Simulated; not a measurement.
# V2Te6Mo: a trial structure relaxed

Where does this trial cell of V2Te6Mo go when cell and atoms are let free?

Computed with an electronic-structure code (DFT PBE, scalar-relativistic, plane waves, PAW, unless a step's input says otherwise).

**1. The system as given**

Symmetry: P-6m2, No. 187, hexagonal system. Conventional cell: a = 2.705 Å, b = 2.705 Å, c = 39.944 Å, α = 90.00°, β = 90.00°, γ = 120.00°. V (site symmetry 3m) has 6 Te at 2.07 Å in its first shell of neighbours. Around Te (site symmetry 3m) lie 3 V at 2.07 Å. Around Te (site symmetry 3m) lie 3 Mo at 2.07 Å. Around Mo (site symmetry -6m2) lie 6 Te at 2.07 Å.

Coordinates:

```cif
data_structure
_symmetry_space_group_name_H-M 'P 1'
_symmetry_Int_Tables_number 1
_cell_length_a 2.7051
_cell_length_b 2.7051
_cell_length_c 39.9443
_cell_angle_alpha 90.000
_cell_angle_beta 90.000
_cell_angle_gamma 120.000
_cell_volume 253.13
loop_
_atom_site_label
_atom_site_type_symbol
_atom_site_fract_x
_atom_site_fract_y
_atom_site_fract_z
_atom_site_occupancy
V1 V 0.00000 0.00000 0.33333 1
V2 V 0.00000 0.00000 0.66667 1
Te1 Te 0.33333 0.66667 0.29929 1
Te2 Te 0.33333 0.66667 0.63262 1
Te3 Te 0.33333 0.66667 0.96595 1
Te4 Te 0.33333 0.66667 0.03405 1
Te5 Te 0.33333 0.66667 0.36738 1
Te6 Te 0.33333 0.66667 0.70071 1
Mo1 Mo 0.00000 0.00000 0.00000 1
```

The start is an ordering of an alloy on its end members' structure types: elements ordered on the sites of the Te2Mo type, V/Mo on Mo (P-6m2, No. 187).

**2. A first look at the guess**

File input.yaml:

```yaml
crystal:
  lattice:
    - [2.70506228, 0.0, 0.0]
    - [-1.35253114, 2.34265266, 0.0]
    - [0.0, 0.0, 39.94429795]
  atoms:
    - { symbol: V, position: [0.0, 0.0, 0.33333333], spin: -2.0 }
    - { symbol: V, position: [0.0, 0.0, 0.66666667], spin: -2.0 }
    - { symbol: Te, position: [0.33333333, 0.66666667, 0.29928515] }
    - { symbol: Te, position: [0.33333333, 0.66666667, 0.63261849] }
    - { symbol: Te, position: [0.33333333, 0.66666667, 0.96595182] }
    - { symbol: Te, position: [0.33333333, 0.66666667, 0.03404818] }
    - { symbol: Te, position: [0.33333333, 0.66666667, 0.36738151] }
    - { symbol: Te, position: [0.33333333, 0.66666667, 0.70071485] }
    - { symbol: Mo, position: [0.0, 0.0, 0.0] }
basis:
  ecutwfc: 420
kpoints:
  mp_grid: { grid: [6, 6, 1] }
hamiltonian:
  xc: pbe
scf:
  occupations: { method: gaussian, width: 0.1 }
  lower_state_search: "off"
output:
  forces: true
  stress: true
  eigenvalues: true
  populations: true
magnetization:
  spin_polarized: true
```

Command:

```sh
dft run input.yaml --threads 4 --pin off --max-ram 8192MiB --backend cpu --events-out ev --progress --plain --runs-dir out
```

What it wrote (excerpt; [...] marks lines left out):

```text
Warning: RAYON_NUM_THREADS=4 ignored (pool sized by the plan → 4); use --threads N
[...]
Pseudopotentials: kind: paw
Pseudopotential: V, paw, valence charge 13, recommended cutoff 420 eV (normal), V.paw
Pseudopotential: Te, paw, valence charge 16, recommended cutoff 420 eV (normal), Te.paw
Pseudopotential: Mo, paw, valence charge 14, recommended cutoff 420 eV (normal), Mo.paw
Functional definition: PBE
[...]
Crystal: 9 atoms, lattice volume = 253.128 Å³
Basis set: ecut = 420 eV, 4999 PW (Γ), exchange–correlation on 40×40×540 points (8 copies of the dense FFT grid, shifted against one another)
Bands: 84, of which v1, the nominal top of the filled ones, is band 68 counted from 1 (67 counted from 0)
Symmetry: 12 space group operations
Space group: P-6m2 (ITA 187), of the structure as read, at distance tolerance 6.3e-5 Å
[...]
WARN: the starting moments were not kept: the SCF closed with an absolute magnetisation of 4.4e-4 μB, where they sum to 4 μB in size (2 sites). That is at most 0.1 of that sum. Measured as dr2_m measures the in/out step, that magnetisation stands 1.9e-8 eV from none, at or under the [...]
  atom   4  Te     0.00000000    -0.00000000   -24.53667483
  atom   5  Te     0.00000000    -0.00000000   -37.24419879
  atom   6  Te    -0.00000000    -0.00000000    37.24419879
  atom   7  Te     0.00000000    -0.00000000    24.53667483
  atom   8  Te    -0.00000000    -0.00000000    24.53691605
[...]
--- Stress (GPa, compression-positive) ---
      138.648561       0.000000       0.000000
        0.000000     138.648561       0.000000
        0.000000       0.000000     148.601340
  P = ⅓ Tr σ = 141.9662 GPa (1419.662 kbar)
--- Band table (eV; the first three rows and the last of 14) ---
[...]
--- Löwdin populations: 9 sites ---
  site symbol       q [e]    m [muB]
     0      V     13.9132    -0.0001
     1      V     13.9132    -0.0001
     2     Te     15.3077    -0.0001
     3     Te     15.3028    -0.0001
     4     Te     15.1062    -0.0000
     5     Te     15.1062    -0.0000
     6     Te     15.3028    -0.0001
     7     Te     15.3077    -0.0001
     8     Mo     15.3885    -0.0000
  spilling = 0.009939 (of n_electrons = 136.000000)
```

It took 73 s on 4 threads of Intel Xeon at 2.50GHz (Skylake/Cascade Lake), shared host; peak memory 0.94 GiB.

By site:

```
atom  Löwdin electrons
  V1             13.91
  V2             13.91
 Te3             15.31
 Te4             15.30
 Te5             15.11
 Te6             15.11
 Te7             15.30
 Te8             15.31
 Mo9             15.39
```

The Löwdin counts miss 1.35 of the 136 electrons, which the atomic orbitals do not span, so they are no charges.

From the probe: pressure 142.0 GPa, largest force 37.24 eV/Å, gap on this mesh none (metal). A cheap, loose relaxation comes first.

(Part 1 of 4 ends here.)
